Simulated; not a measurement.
# CH9AlSi2: single points with varied inputs

How do the results and run time of CH9AlSi2 respond when the settings are drawn wide?

Program: an electronic-structure code, Gaussian basis. Level of theory: the settings change from run to run. These are calculated values, not measurements.

**1. The relaxed structure**

The geometry comes from an earlier relaxation with PBE0-D4 in a triple-zeta def2 set; it is a stationary point, not always the lowest conformer.

SMILES `[CH3][Al]([SiH3])[SiH3]`, 13 atoms, charge 0, spin multiplicity 1.

Atoms are counted from 1 here; the program's logs count them from 0.

Bond lengths: C1–Al2 1.956 Å, C1–H5 1.092 Å, C1–H6 1.096 Å, C1–H7 1.095 Å, Al2–Si3 2.464 Å, Al2–Si4 2.462 Å, Si3–H8 1.491 Å, Si3–H9 1.494 Å, Si3–H10 1.494 Å, Si4–H11 1.492 Å, Si4–H12 1.493 Å, Si4–H13 1.493 Å. Angles: Al2–C1–H5 113.4°, Al2–C1–H6 110.2°, Al2–C1–H7 110.6°, H5–C1–H6 108.0°, H5–C1–H7 108.2°, H6–C1–H7 106.2°, C1–Al2–Si3 118.5°, C1–Al2–Si4 122.5°, Si3–Al2–Si4 119.0°, Al2–Si3–H8 113.6°, Al2–Si3–H9 111.0°, Al2–Si3–H10 111.1°, H8–Si3–H9 107.1°, H8–Si3–H10 107.2°, H9–Si3–H10 106.5°, Al2–Si4–H11 114.1°, Al2–Si4–H12 110.7°, Al2–Si4–H13 110.7° and more.

**2. PBE0-DH/aug-cc-pVTZ**

Options: unrestricted orbitals, the search for lower states set to light.

File in.yaml:

```yaml
crystal:
  periodic: [false, false, false]
  atoms:
    - {symbol: C, position_ang: [-0.781212, 1.807703, -0.883549]}
    - {symbol: Al, position_ang: [-0.094595, 0.148480, -0.108264]}
    - {symbol: Si, position_ang: [1.646512, 0.295773, 1.629223]}
    - {symbol: Si, position_ang: [-0.909836, -2.069653, -0.798070]}
    - {symbol: H, position_ang: [-1.525818, 1.645220, -1.665536]}
    - {symbol: H, position_ang: [-1.237827, 2.428285, -0.104342]}
    - {symbol: H, position_ang: [0.035987, 2.401020, -1.307845]}
    - {symbol: H, position_ang: [2.093618, -1.031275, 2.140178]}
    - {symbol: H, position_ang: [1.164016, 1.080476, 2.805135]}
    - {symbol: H, position_ang: [2.858821, 1.001330, 1.115723]}
    - {symbol: H, position_ang: [-1.962327, -2.030131, -1.854313]}
    - {symbol: H, position_ang: [-1.479406, -2.807998, 0.368136]}
    - {symbol: H, position_ang: [0.212467, -2.903931, -1.321576]}
basis:
  gaussian: {orbitals: aug-cc-pVTZ}
magnetization: {spin_polarized: true, initial_magnetization: 0}
hamiltonian: {xc: {name: PBE0-DH}}
scf: {lower_state_search: light}
output: {forces: true}
```

Command:

```sh
> dft run in.yaml --threads 2 --pin off --events-out ev --progress --plain --max-ram 22528MiB --backend cuda --devices 0, --max-vram 18GiB
```

What it wrote, shortened:

```text
Functional definition: PBE0-DH
  name "PBE0-DH"
  cite "Brémond & Adamo, J. Chem. Phys. 135, 024106 (2011) doi:10.1063/1.3604569"
  cite "Perdew, Burke & Ernzerhof, Phys. Rev. Lett. 77, 3865 (1996) doi:10.1103/PhysRevLett.77.3865"
[...]
2238 factors; integrals over basis functions are off by at most 1.2e-3 eV
[...]
mean field -23521.91171694 eV, -864.4143118732 hartree, gradient 8.2e-6 eV, S^2 0.000000; 0 other end points of the search recorded, 0 dependent functions left out
16 core orbitals not correlated: weight in the atoms' cores, before any rotation towards them, 1.000 or more for the frozen orbitals, at most 0.000 for the correlated occupied ones
reference -23521.91176091 eV, -864.4143134890 hartree; 12, 12 occupied and 375, 375 virtual orbitals, 2238 factors
second order -17.84578490 eV of doubles, -0.00000000 eV of singles
[...]
Total energy: -23524.14248402 eV, -864.4962910514 hartree
Atom 0 at    -0.781212     1.807703    -0.883549 Å, force    -0.042964     0.117769    -0.047062 eV/Å
Atom 1 at    -0.094595     0.148480    -0.108264 Å, force    -0.006807     0.011236    -0.007799 eV/Å
Atom 2 at     1.646512     0.295773     1.629223 Å, force     0.050467     0.013181     0.050101 eV/Å
Atom 3 at    -0.909836    -2.069653    -0.798070 Å, force    -0.019004    -0.067031    -0.015669 eV/Å
Atom 4 at    -1.525818     1.645220    -1.665536 Å, force     0.092406     0.025054     0.096579 eV/Å
Atom 5 at    -1.237827     2.428285    -0.104342 Å, force     0.052786    -0.073563    -0.097669 eV/Å
Atom 6 at     0.035987     2.401020    -1.307845 Å, force    -0.101764    -0.071124     0.049220 eV/Å
Atom 7 at     2.093618    -1.031275     2.140178 Å, force    -0.015835     0.043748    -0.017927 eV/Å
Atom 8 at     1.164016     1.080476     2.805135 Å, force     0.015575    -0.028141    -0.038811 eV/Å
Atom 9 at     2.858821     1.001330     1.115723 Å, force    -0.040150    -0.025500     0.016486 eV/Å
Atom 10 at    -1.962327    -2.030131    -1.854313 Å, force     0.036757     0.000214     0.037015 eV/Å
Atom 11 at    -1.479406    -2.807998     0.368136 Å, force     0.016974     0.025515    -0.039906 eV/Å
Atom 12 at     0.212467    -2.903931    -1.321576 Å, force    -0.038440     0.028642     0.015441 eV/Å
Dipole moment:    -0.099093     0.197428    -0.111006 e Å
```

It took 9.5 s on 1 × H100 (card shared with other runs) with 2 threads of AMD EPYC 7R13, shared host; peak host memory 2.7 GiB.

Largest force 0.136 eV/Å, dipole 1.19 D, ⟨S²⟩ 0.000.

**3. PBE0/6-31G***

This run has atoms shaken by 0.03 Å, density fitting with cc-pVTZ-jkfit, a point charge of 0.50 e beside it.

File in.yaml:

```yaml
crystal:
  periodic: [false, false, false]
  atoms:
    - {symbol: C, position_ang: [-0.732063, 1.778246, -0.863011]}
    - {symbol: Al, position_ang: [-0.109167, 0.165134, -0.124375]}
    - {symbol: Si, position_ang: [1.601047, 0.322947, 1.619258]}
    - {symbol: Si, position_ang: [-0.955083, -1.976405, -0.811510]}
    - {symbol: H, position_ang: [-1.508156, 1.636177, -1.680468]}
    - {symbol: H, position_ang: [-1.229922, 2.431014, -0.086082]}
    - {symbol: H, position_ang: [-0.017600, 2.427754, -1.306767]}
    - {symbol: H, position_ang: [2.098181, -1.036530, 2.103549]}
    - {symbol: H, position_ang: [1.179179, 1.073811, 2.830631]}
    - {symbol: H, position_ang: [2.824097, 1.008148, 1.105452]}
    - {symbol: H, position_ang: [-1.941669, -2.026766, -1.859083]}
    - {symbol: H, position_ang: [-1.533862, -2.829782, 0.380389]}
    - {symbol: H, position_ang: [0.272673, -2.927509, -1.312871]}
basis:
  gaussian: {orbitals: "6-31G*", fitting: {mean_field: cc-pVTZ-jkfit}, point_charges: [{charge: 0.50, position_ang: [6.781, -0.873, -0.961]}]}
hamiltonian: {xc: {name: PBE0}}
```

Command:

```sh
> dft run in.yaml --threads 2 --pin off --events-out ev --progress --plain --max-ram 22528MiB --backend cpu
```

What it wrote:

```text
Functional definition: PBE0
  name "PBE0"
  cite "Adamo & Barone, J. Chem. Phys. 110, 6158 (1999) doi:10.1063/1.478522"
  cite "Perdew, Burke & Ernzerhof, Phys. Rev. Lett. 77, 3865 (1996) doi:10.1103/PhysRevLett.77.3865"
  parent pbe
  parameter a = 0.25
  parameter kappa = 0.804
  parameter beta = 0.06672455060314922
  exchange = (1 - a)*pbe_x(kappa = kappa, mu = beta*pi^2/3) + a*exact_x
  correlation = pbe_c(beta = beta)
712 factors; integrals over basis functions are off by at most 1.3e-1 eV
mean field evaluation 1: about -23518.3621 eV, gradient 4.2e1 eV
mean field evaluation 2: about -23516.8711 eV, gradient 4.6e1 eV
mean field evaluation 4: about -23522.6072 eV, gradient 1.0e0 eV
mean field evaluation 8: about -23522.6093 eV, gradient 5.0e-3 eV
mean field -23522.60931510 eV, -864.4399481328 hartree, gradient 4.7e-5 eV, S^2 0.000000; 0 other end points of the search recorded, 0 dependent functions left out
reference -23522.60935025 eV, -864.4399494245 hartree; 28, 28 occupied and 62, 62 virtual orbitals, 712 factors
Total energy: -23522.60935025 eV, -864.4399494245 hartree
```

Run time: 1.1 s. Hardware: 2 threads of AMD EPYC 7R13, shared host.

**4. PBEsol/def2-TZVPD**

Options: charge +1, multiplicity 2, coordinates scaled by 0.92.

File in.yaml:

```yaml
crystal:
  periodic: [false, false, false]
  atoms:
    - {symbol: C, position_ang: [-0.718715, 1.663087, -0.812865]}
    - {symbol: Al, position_ang: [-0.087027, 0.136601, -0.099603]}
    - {symbol: Si, position_ang: [1.514791, 0.272111, 1.498885]}
    - {symbol: Si, position_ang: [-0.837050, -1.904081, -0.734224]}
    - {symbol: H, position_ang: [-1.403752, 1.513603, -1.532293]}
    - {symbol: H, position_ang: [-1.138800, 2.234022, -0.095995]}
    - {symbol: H, position_ang: [0.033108, 2.208938, -1.203217]}
    - {symbol: H, position_ang: [1.926128, -0.948773, 1.968964]}
    - {symbol: H, position_ang: [1.070894, 0.994038, 2.580724]}
    - {symbol: H, position_ang: [2.630115, 0.921224, 1.026465]}
    - {symbol: H, position_ang: [-1.805340, -1.867720, -1.705968]}
    - {symbol: H, position_ang: [-1.361053, -2.583358, 0.338685]}
    - {symbol: H, position_ang: [0.195469, -2.671616, -1.215850]}
basis:
  gaussian: {orbitals: def2-TZVPD}
total_charge: 1
magnetization: {spin_polarized: true, initial_magnetization: 1}
hamiltonian: {xc: {name: PBEsol}}
output: {forces: true}
```

Same command.

What it wrote, shortened:

```text
Functional definition: PBEsol
  name "PBEsol"
  cite "Perdew et al., Phys. Rev. Lett. 100, 136406 (2008) doi:10.1103/PhysRevLett.100.136406"
  cite "Perdew, Burke & Ernzerhof, Phys. Rev. Lett. 77, 3865 (1996) doi:10.1103/PhysRevLett.77.3865"
  parent pbesol
[...]
1447 factors; their error is unknown
[...]
mean field -23463.70181134 eV, -862.2751372984 hartree, gradient 7.3e-6 eV, S^2 0.753316; 3 other end points of the search recorded, 0 dependent functions left out
[...]
reference -23463.70187123 eV, -862.2751394994 hartree; 28, 27 occupied and 219, 220 virtual orbitals, 1447 factors
Total energy: -23463.70187123 eV, -862.2751394994 hartree
Atom 0 at    -0.718715     1.663087    -0.812865 Å, force     0.700351    -1.777217     0.784432 eV/Å
Atom 1 at    -0.087027     0.136601    -0.099603 Å, force    -0.363981     0.788703    -0.423229 eV/Å
[...]
Atom 3 at    -0.837050    -1.904081    -0.734224 Å, force    -0.010055    -1.020462     0.048916 eV/Å
Atom 4 at    -1.403752     1.513603    -1.532293 Å, force    -2.864085    -0.558905    -3.017520 eV/Å
Atom 5 at    -1.138800     2.234022    -0.095995 Å, force    -1.774402     2.314449     2.874041 eV/Å
Atom 6 at     0.033108     2.208938    -1.203217 Å, force     3.028541     2.216021    -1.664716 eV/Å
Atom 7 at     1.926128    -0.948773     1.968964 Å, force     0.656830    -2.686302     0.785724 eV/Å
Atom 8 at     1.070894     0.994038     2.580724 Å, force    -1.520190     1.580081     1.974692 eV/Å
Atom 9 at     2.630115     0.921224     1.026465 Å, force     2.049264     1.413711    -1.584679 eV/Å
Atom 10 at    -1.805340    -1.867720    -1.705968 Å, force    -2.004601     0.774694    -2.051224 eV/Å
Atom 11 at    -1.361053    -2.583358     0.338685 Å, force    -0.990379    -1.062615     2.509799 eV/Å
Atom 12 at     0.195469    -2.671616    -1.215850 Å, force     2.445110    -1.256999    -0.921387 eV/Å
Dipole moment:    -0.013505     0.011243    -0.014171 e Å
```

Run time: 11 s. Hardware: 2 threads of AMD EPYC 7R13, shared host.

Largest force 4.198 eV/Å, ⟨S²⟩ 0.753.

**5. wB97M-V/def2-TZVPD**

Set apart from the defaults: multiplicity 3, atoms shaken by 0.08 Å, a grid of angular degree 11.

File in.yaml:

```yaml
crystal:
  periodic: [false, false, false]
  atoms:
    - {symbol: C, position_ang: [-0.751816, 1.842252, -0.800075]}
    - {symbol: Al, position_ang: [-0.120198, 0.110337, -0.186050]}
    - {symbol: Si, position_ang: [1.785375, 0.278069, 1.620953]}
    - {symbol: Si, position_ang: [-0.895682, -2.078530, -0.753618]}
    - {symbol: H, position_ang: [-1.470639, 1.735457, -1.631961]}
    - {symbol: H, position_ang: [-1.146773, 2.346905, -0.153925]}
    - {symbol: H, position_ang: [-0.059713, 2.351176, -1.276411]}
    - {symbol: H, position_ang: [2.116407, -1.083870, 2.192077]}
    - {symbol: H, position_ang: [1.270016, 1.117592, 2.866544]}
    - {symbol: H, position_ang: [2.928982, 0.859128, 1.126270]}
    - {symbol: H, position_ang: [-1.774073, -2.046360, -2.004999]}
    - {symbol: H, position_ang: [-1.655036, -2.830121, 0.361069]}
    - {symbol: H, position_ang: [0.320836, -3.017341, -1.279477]}
basis:
  gaussian: {orbitals: def2-TZVPD, final_grid: {core_spheres: 5, valence_spheres: 4, degree: 11}}
magnetization: {spin_polarized: true, initial_magnetization: 2}
hamiltonian: {xc: {name: wB97M-V}}
output: {forces: true}
```

Launched as before.

What it wrote:

```text
Functional definition: wB97M-V
  name "wB97M-V"
  cite "Mardirossian & Head-Gordon, J. Chem. Phys. 144, 214110 (2016) doi:10.1063/1.4952647"
  cite "Becke, J. Chem. Phys. 107, 8554 (1997) doi:10.1063/1.475007"
  cite "Vydrov & Van Voorhis, J. Chem. Phys. 133, 244103 (2010) doi:10.1063/1.3521275"
  # Of w^i u^j: cxij and so on, Table III.
  parameter omega = 0.3/bohr
  parameter cx = 0.15
  parameter cx01 = 1.007
  parameter cx10 = 0.259
  parameter css00 = 0.443
  parameter css04 = -1.437
  parameter css10 = -4.535
  parameter css20 = -3.390
  parameter css43 = 4.278
  parameter cos00 = 1.000
  parameter cos10 = 1.358
  parameter cos20 = 2.924
  parameter cos21 = -8.812
  parameter cos60 = -1.390
  parameter cos61 = 9.142
  parameter b = 6.0
  parameter c = 0.01
  gx(w, u) = 1 - cx + cx01*u + cx10*w
  gss(w, u) = css00 + css04*u^4 + css10*w + css20*w^2 + css43*w^4*u^3
  gos(w, u) = cos00 + cos10*w + (cos20 + cos21*u)*w^2 + (cos60 + cos61*u)*w^6
  exchange = spin_sum(e_x_unif_sr(omega)*gx(b97_w, b97_u_x)) + cx*exact_x_sr(omega) + exact_x_lr(omega)
  correlation = spin_sum(e_c_pw_mod_same_spin*gss(b97_w, b97_u_same))
      + integral(e_c_pw_mod_opposite_spin*gos(b97_w_opposite, b97_u_opposite)) + vv10(b, c)
1474 factors; their error is unknown
591 factors; integrals over basis functions are off by at most 7.0e-6 eV
mean field evaluation 1: about -23522.9818 eV, gradient 3.5e1 eV
mean field evaluation 2: about -23524.7648 eV, gradient 2.8e1 eV
mean field evaluation 4: about -23528.6868 eV, gradient 7.2e-1 eV
mean field evaluation 8: about -23528.7102 eV, gradient 1.4e-1 eV
mean field evaluation 16: about -23528.7111 eV, gradient 2.9e-3 eV
mean field evaluation 32: about -23528.5374 eV, gradient 1.3e0 eV
mean field -23528.71106153 eV, -864.6641831780 hartree, gradient 5.4e-5 eV, S^2 2.003763; 2 other end points of the search recorded, 0 dependent functions left out
the calculation of the forces begins
reference -23528.71116944 eV, -864.6641871438 hartree; 29, 27 occupied and 218, 220 virtual orbitals, 1474 factors
Total energy: -23528.71116944 eV, -864.6641871438 hartree
Atom 0 at    -0.751816     1.842252    -0.800075 Å, force     0.927779    -7.457112    -5.550691 eV/Å
Atom 1 at    -0.120198     0.110337    -0.186050 Å, force    -0.146864     0.224713    -0.376760 eV/Å
Atom 2 at     1.785375     0.278069     1.620953 Å, force    -2.074183    -1.075000     2.795653 eV/Å
Atom 3 at    -0.895682    -2.078530    -0.753618 Å, force     0.807240    -2.158933    -0.490328 eV/Å
Atom 4 at    -1.470639     1.735457    -1.631961 Å, force    -0.196711    -0.577092     0.390091 eV/Å
Atom 5 at    -1.146773     2.346905    -0.153925 Å, force    -4.483844     5.764133     7.306320 eV/Å
Atom 6 at    -0.059713     2.351176    -1.276411 Å, force     3.884176     2.699282    -1.953329 eV/Å
Atom 7 at     2.116407    -1.083870     2.192077 Å, force    -0.267577     0.394920    -0.518560 eV/Å
Atom 8 at     1.270016     1.117592     2.866544 Å, force     0.314841    -0.590419    -1.322041 eV/Å
Atom 9 at     2.928982     0.859128     1.126270 Å, force     1.809749     1.084480    -1.087484 eV/Å
Atom 10 at    -1.774073    -2.046360    -2.004999 Å, force     0.272688     0.344199     0.714326 eV/Å
Atom 11 at    -1.655036    -2.830121     0.361069 Å, force     0.488007     0.385764    -0.731919 eV/Å
Atom 12 at     0.320836    -3.017341    -1.279477 Å, force    -1.335300     0.961063     0.824721 eV/Å
Dipole moment:     0.236084     0.290809     0.223207 e Å
```

Wall time 34 s (2 threads of AMD EPYC 7R13, shared host); peak memory 1.6 GiB.

Largest force 10.330 eV/Å, dipole 2.09 D, ⟨S²⟩ 2.004.

**6. BHLYP/STO-3G**

This run has multiplicity 3, density fitting with def2-universal-jkfit, D4 dispersion, the search for lower states set to light.

File in.yaml:

```yaml
crystal:
  periodic: [false, false, false]
  atoms:
    - {symbol: C, position_ang: [-0.781212, 1.807703, -0.883549]}
    - {symbol: Al, position_ang: [-0.094595, 0.148480, -0.108264]}
    - {symbol: Si, position_ang: [1.646512, 0.295773, 1.629223]}
    - {symbol: Si, position_ang: [-0.909836, -2.069653, -0.798070]}
    - {symbol: H, position_ang: [-1.525818, 1.645220, -1.665536]}
    - {symbol: H, position_ang: [-1.237827, 2.428285, -0.104342]}
    - {symbol: H, position_ang: [0.035987, 2.401020, -1.307845]}
    - {symbol: H, position_ang: [2.093618, -1.031275, 2.140178]}
    - {symbol: H, position_ang: [1.164016, 1.080476, 2.805135]}
    - {symbol: H, position_ang: [2.858821, 1.001330, 1.115723]}
    - {symbol: H, position_ang: [-1.962327, -2.030131, -1.854313]}
    - {symbol: H, position_ang: [-1.479406, -2.807998, 0.368136]}
    - {symbol: H, position_ang: [0.212467, -2.903931, -1.321576]}
basis:
  gaussian: {orbitals: STO-3G, fitting: {mean_field: def2-universal-jkfit}}
magnetization: {spin_polarized: true, initial_magnetization: 2}
hamiltonian: {xc: {name: BHLYP}, dispersion: d4}
scf: {lower_state_search: light}
output: {forces: true}
```

Launched as before.

What it wrote, shortened:

```text
Functional definition: BHLYP
  name "BHLYP"
  cite "Becke, J. Chem. Phys. 98, 1372 (1993) doi:10.1063/1.464304"
  cite "Becke, Phys. Rev. A 38, 3098 (1988) doi:10.1103/PhysRevA.38.3098"
  cite "Lee, Yang & Parr, Phys. Rev. B 37, 785 (1988) doi:10.1103/PhysRevB.37.785"
[...]
621 factors; integrals over basis functions are off by at most 7.5e-3 eV
[...]
mean field -23254.39194512 eV, -854.5831415902 hartree, gradient 1.4e-5 eV, S^2 2.009081; 4 other end points of the search recorded, 0 dependent functions left out
[...]
reference -23254.39210244 eV, -854.5831473717 hartree; 29, 27 occupied and 12, 14 virtual orbitals, 621 factors
Total energy: -23254.74622928 eV, -854.5961612928 hartree
Atom 0 at    -0.781212     1.807703    -0.883549 Å, force     0.643541    -0.610496     0.799599 eV/Å
Atom 1 at    -0.094595     0.148480    -0.108264 Å, force    -0.127355    -0.145253    -0.216414 eV/Å
[...]
Atom 3 at    -0.909836    -2.069653    -0.798070 Å, force     0.456999    -0.322673     0.494141 eV/Å
Atom 4 at    -1.525818     1.645220    -1.665536 Å, force     0.094075     0.019490     0.083717 eV/Å
Atom 5 at    -1.237827     2.428285    -0.104342 Å, force    -0.096470     0.033346    -0.321076 eV/Å
Atom 6 at     0.035987     2.401020    -1.307845 Å, force    -0.285727     0.008283    -0.118053 eV/Å
Atom 7 at     2.093618    -1.031275     2.140178 Å, force    -0.468576     1.141561    -0.524184 eV/Å
Atom 8 at     1.164016     1.080476     2.805135 Å, force     0.304243    -0.627720    -1.070316 eV/Å
Atom 9 at     2.858821     1.001330     1.115723 Å, force    -1.108090    -0.563865     0.320214 eV/Å
Atom 10 at    -1.962327    -2.030131    -1.854313 Å, force     0.985709     0.313668     0.968566 eV/Å
Atom 11 at    -1.479406    -2.807998     0.368136 Å, force     0.494905     0.590027    -1.001118 eV/Å
Atom 12 at     0.212467    -2.903931    -1.321576 Å, force    -0.965070     0.678834     0.459323 eV/Å
Dipole moment:     0.119112    -0.298508     0.137022 e Å
```

Wall time 2.2 s (2 threads of AMD EPYC 7R13, shared host).

Largest force 1.417 eV/Å, dipole 1.68 D, ⟨S²⟩ 2.009.

**7. wPBEh/6-31G***

Options: a point charge of 0.50 e beside it.

Edit in.yaml of step 6 so:

```diff
@@ -17,6 +17,4 @@
 basis:
-  gaussian: {orbitals: STO-3G, fitting: {mean_field: def2-universal-jkfit}}
-magnetization: {spin_polarized: true, initial_magnetization: 2}
-hamiltonian: {xc: {name: BHLYP}, dispersion: d4}
-scf: {lower_state_search: light}
+  gaussian: {orbitals: "6-31G*", point_charges: [{charge: 0.50, position_ang: [5.972, -0.763, -0.526]}]}
+hamiltonian: {xc: {name: wPBEh}}
 output: {forces: true}
```

Launched as before.

What it wrote:

```text
Functional definition: wPBEh
  name "wPBEh"
  cite "Heyd, Scuseria & Ernzerhof, J. Chem. Phys. 118, 8207 (2003) doi:10.1063/1.1564060"
  cite "Krukau, Vydrov, Izmaylov & Scuseria, J. Chem. Phys. 125, 224106 (2006) doi:10.1063/1.2404663"
  cite "Heyd & Scuseria, J. Chem. Phys. 120, 7274 (2004) doi:10.1063/1.1668634"
  cite "Ernzerhof & Perdew, J. Chem. Phys. 109, 3313 (1998) doi:10.1063/1.476928"
  cite "Perdew, Burke & Ernzerhof, Phys. Rev. Lett. 77, 3865 (1996) doi:10.1103/PhysRevLett.77.3865"
  parent pbe
  parameter a = 0.25
  parameter omega = 0.11/bohr
  exchange = wpbe_x - a*pbe_x_sr(omega) + a*exact_x_sr(omega)
  correlation = pbe_c
925 factors; integrals over basis functions are off by at most 6.4e-4 eV
162 factors; integrals over basis functions are off by at most 4.8e-7 eV
mean field evaluation 1: about -23519.2154 eV, gradient 4.4e1 eV
mean field evaluation 2: about -23516.2507 eV, gradient 5.2e1 eV
mean field evaluation 4: about -23524.1076 eV, gradient 1.6e0 eV
mean field evaluation 8: about -23524.3281 eV, gradient 1.2e-1 eV
mean field evaluation 16: about -23524.3282 eV, gradient 1.4e-5 eV
mean field -23524.32821778 eV, -864.5031166410 hartree, gradient 1.4e-5 eV, S^2 0.000000; 0 other end points of the search recorded, 0 dependent functions left out
the calculation of the forces begins
reference -23524.32826514 eV, -864.5031183816 hartree; 28, 28 occupied and 62, 62 virtual orbitals, 925 factors
Total energy: -23524.32826514 eV, -864.5031183816 hartree
Atom 0 at    -0.781212     1.807703    -0.883549 Å, force     0.058508     0.007728     0.043346 eV/Å
Atom 1 at    -0.094595     0.148480    -0.108264 Å, force    -0.108865    -0.111405    -0.030397 eV/Å
Atom 2 at     1.646512     0.295773     1.629223 Å, force    -0.223802     0.002525    -0.009868 eV/Å
Atom 3 at    -0.909836    -2.069653    -0.798070 Å, force    -0.017297     0.035798     0.043209 eV/Å
Atom 4 at    -1.525818     1.645220    -1.665536 Å, force    -0.058325    -0.007669    -0.060165 eV/Å
Atom 5 at    -1.237827     2.428285    -0.104342 Å, force    -0.047619     0.068394     0.037369 eV/Å
Atom 6 at     0.035987     2.401020    -1.307845 Å, force     0.040284     0.083692    -0.054178 eV/Å
Atom 7 at     2.093618    -1.031275     2.140178 Å, force     0.096083    -0.058473     0.029531 eV/Å
Atom 8 at     1.164016     1.080476     2.805135 Å, force     0.053543     0.015037     0.029281 eV/Å
Atom 9 at     2.858821     1.001330     1.115723 Å, force     0.173744     0.038042    -0.019800 eV/Å
Atom 10 at    -1.962327    -2.030131    -1.854313 Å, force    -0.010589     0.010636    -0.031413 eV/Å
Atom 11 at    -1.479406    -2.807998     0.368136 Å, force    -0.003779    -0.032490     0.028582 eV/Å
Atom 12 at     0.212467    -2.903931    -1.321576 Å, force     0.056955    -0.056044    -0.030060 eV/Å
Dipole moment:    -0.272022     0.239977    -0.122401 e Å
```

Run time: 2.2 s. Hardware: 2 threads of AMD EPYC 7R13, shared host.

Largest force 0.224 eV/Å, dipole 1.84 D.

(Part 1 of 2 ends here.)
